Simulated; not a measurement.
## Nudged elastic band run: Ca$_{8}$GeH$_{4}$F$_{16}$

Input:

```yaml
crystal:
  lattice:
    - [7.800875, 0.0, 0.0]
    - [0.0, 5.516052, 0.0]
    - [0.0, 0.0, 20.850657]
  atoms:
    - { symbol: Ca, position: [0.0, 0.0, 0.0479601] }
    - { symbol: F, position: [7.619e-05, 0.24690887, 0.13836682] }
    - { symbol: F, position: [0.25, 0.25, 0.0479601] }
    - { symbol: Ca, position: [0.75011626, 0.49989875, 0.13536682] }
    - { symbol: F, position: [0.25, 0.75, 0.0479601] }
    - { symbol: F, position: [4.462e-05, 0.75297545, 0.13852213] }
    - { symbol: Ca, position: [0.2501763, 0.4999211, 0.13524574] }
    - { symbol: F, position: [0.75, 0.75, 0.0479601] }
    - { symbol: F, position: [0.50029795, 0.75300601, 0.13833964] }
    - { symbol: Ca, position: [0.5, 0.0, 0.0479601] }
    - { symbol: F, position: [0.50020512, 0.2469047, 0.13845624] }
    - { symbol: F, position: [0.75, 0.25, 0.0479601] }
    - { symbol: Ca, position: [0.5003642, 8.438e-05, 0.23634462] }
    - { symbol: F, position: [0.4997603, 0.26377621, 0.32520097] }
    - { symbol: F, position: [0.75049398, 0.2479452, 0.23082044] }
    - { symbol: Ca, position: [0.24999503, 0.49960542, 0.31595684] }
    - { symbol: F, position: [0.74965339, 0.75108359, 0.23103884] }
    - { symbol: F, position: [0.49979851, 0.73821663, 0.32633398] }
    - { symbol: Ca, position: [0.75117084, 0.49919143, 0.31658707] }
    - { symbol: F, position: [0.25106418, 0.75128567, 0.23065151] }
    - { symbol: F, position: [0.00131038, 0.73655134, 0.32516868] }
    - { symbol: Ca, position: [0.00026699, -0.00036205, 0.23637576] }
    - { symbol: F, position: [0.00085027, 0.26259898, 0.32551642] }
    - { symbol: F, position: [0.25003386, 0.24812898, 0.23055316] }
    - { symbol: Ge, position: [0.64185612, 0.81334478, 0.47446833] }
    - { symbol: H, position: [0.69367704, 1.03306968, 0.4344619] }
    - { symbol: H, position: [0.44660513, 0.78921716, 0.47873228] }
    - { symbol: H, position: [0.71495741, 0.57932886, 0.44440918] }
    - { symbol: H, position: [0.71668784, 0.83152508, 0.54260356] }
basis:
  ecutwfc: 420.0
kpoints:
  mp_grid: { grid: [2, 3, 1] }
hamiltonian:
  xc: pbe
  pseudopotentials: { kind: paw, paw: { folder: soft_1 } }
scf:
  occupations: { method: fermi_dirac, width: 0.02 }
  lower_state_search: "off"
neb:
  images: 5
  f_tol: 0.05
  initial_path: idpp
  max_iterations: 39
  constraints: [{ sites: [0, 2, 4, 7, 9, 11] }]
  final_atoms:
    - { symbol: Ca, position: [0.0, 0.0, 0.04796012] }
    - { symbol: F, position: [-0.00183213, 0.24669955, 0.13901358] }
    - { symbol: F, position: [0.25000001, 0.25, 0.04796012] }
    - { symbol: Ca, position: [0.74994634, 0.50002703, 0.13587673] }
    - { symbol: F, position: [0.25000001, 0.74999999, 0.04796012] }
    - { symbol: F, position: [-0.00059578, 0.75278919, 0.13812377] }
    - { symbol: Ca, position: [0.25006369, 0.49985621, 0.1349336] }
    - { symbol: F, position: [0.75000004, 0.74999999, 0.04796012] }
    - { symbol: F, position: [0.5008655, 0.75257445, 0.13856552] }
    - { symbol: Ca, position: [0.50000003, 0.0, 0.04796012] }
    - { symbol: F, position: [0.50174045, 0.24620088, 0.13809431] }
    - { symbol: F, position: [0.75000004, 0.25, 0.04796012] }
    - { symbol: Ca, position: [0.50043044, -0.00228324, 0.23540248] }
    - { symbol: F, position: [0.48982413, 0.25335708, 0.32864844] }
    - { symbol: F, position: [0.74614516, 0.24961582, 0.23353986] }
    - { symbol: Ca, position: [0.24831787, 0.5012556, 0.31436864] }
    - { symbol: F, position: [0.75154246, 0.75065516, 0.23193331] }
    - { symbol: F, position: [0.49875024, 0.73182293, 0.32418431] }
    - { symbol: Ca, position: [0.75439423, 0.50146145, 0.32029518] }
    - { symbol: F, position: [0.24939561, 0.75344773, 0.22941947] }
    - { symbol: F, position: [0.00355519, 0.73830703, 0.32532822] }
    - { symbol: Ca, position: [-0.00039808, 0.00036467, 0.2358704] }
    - { symbol: F, position: [0.00636644, 0.26327843, 0.32341206] }
    - { symbol: F, position: [0.25311603, 0.2493004, 0.22911685] }
    - { symbol: Ge, position: [0.7317149, 1.09968409, 0.44821164] }
    - { symbol: H, position: [0.50278242, 1.07806952, 0.40909202] }
    - { symbol: H, position: [0.49104714, 1.00342562, 0.44194625] }
    - { symbol: H, position: [0.75493122, 0.81454776, 0.437544] }
    - { symbol: H, position: [0.66418007, 1.06181059, 0.51999785] }
  order_check: true
```

Run as:

```bash
$ dft run input.yaml --threads 4 --pin off --max-ram 10240MiB --backend cpu --events-out ev --progress --plain --runs-dir out
```

Output, in part (warnings, iteration lines):

```
NEB end point (image 0): max|allowed force component| = 2.016e-2 eV/Å (the criterion of neb.relax_end_points is 1.000e-2)
NEB end point (image 6): max|allowed force component| = 1.659e-2 eV/Å (the criterion of neb.relax_end_points is 1.000e-2)
NEB iter   1: max|band force component| = 3.482e0 eV/Å  barrier→ = 2.1529 eV  barrier← = 0.9753 eV  Δτ_max = 0.2000 Å  (71 SCF iters)
NEB iter   2: max|band force component| = 1.496e0 eV/Å  barrier→ = 1.7691 eV  barrier← = 0.5915 eV  Δτ_max = 0.2000 Å  (40 SCF iters)
NEB iter   3: max|band force component| = 2.595e0 eV/Å  barrier→ = 1.6583 eV  barrier← = 0.4806 eV  Δτ_max = 0.1003 Å  (37 SCF iters)
NEB iter   4: max|band force component| = 7.007e-1 eV/Å  barrier→ = 1.4436 eV  barrier← = 0.2659 eV  Δτ_max = 0.0843 Å  (34 SCF iters)
NEB iter   5: max|band force component| = 1.334e0 eV/Å  barrier→ = 1.3537 eV  barrier← = 0.1760 eV  CI = image 3  Δτ_max = 0.2000 Å  (32 SCF iters)
NEB iter   6: max|band force component| = 1.031e0 eV/Å  barrier→ = 1.7034 eV  barrier← = 0.5258 eV  CI = image 3  Δτ_max = 0.2000 Å  (35 SCF iters)
NEB iter   7: max|band force component| = 4.205e-1 eV/Å  barrier→ = 1.8911 eV  barrier← = 0.7135 eV  CI = image 3  Δτ_max = 0.1983 Å  (37 SCF iters)
NEB iter   8: max|band force component| = 4.595e-1 eV/Å  barrier→ = 1.8464 eV  barrier← = 0.6688 eV  CI = image 3  Δτ_max = 0.0970 Å  (36 SCF iters)
[... lines left out ...]
NEB iter  27: max|band force component| = 6.665e-2 eV/Å  barrier→ = 1.4743 eV  barrier← = 0.2967 eV  CI = image 3  Δτ_max = 0.1990 Å  (33 SCF iters)
```

The forces met the threshold. A structure lower than the last end lies on the path between it and the top, so the climb from that side starts below the end, which may itself be a saddle point or a shallow side well. Neighbouring images differ by up to 1.4 eV, so the band resolves the path poorly. By the program's own check the climbing image is of a kind that is not told: the force calls were inconclusive, a negative curvature could not be distinguished from the path's own, the only one lies far off the path, or fixed occupations may fill a level only in part (lowest curvatures found: -0.51 and 0.01 eV/Å²). Limits of this set-up: slab without dipole correction, no dispersion correction for a molecule that may bind weakly.

Final band (atoms are numbered from 1 in the order of the input):

| image | path coordinate (Å) | energy (eV) | H26–H27 (Å) |
| --- | --- | --- | --- |
| 0 | 0.00 | 0.00 | 2.53 |
| 1 | 2.76 | 0.01 | 2.51 |
| 2 | 5.51 | 0.03 | 2.49 |
| 3 | 8.27 | 1.47 | 1.67 |
| 4 | 9.77 | 1.15 | 0.82 |
| 5 | 11.26 | 1.16 | 0.81 |
| 6 | 12.76 | 1.18 | 0.80 |

The run took 52 min on 4 threads of Intel(R) Xeon(R) Platinum 8488C (Sapphire Rapids) (shared host), peak memory 5 GiB.
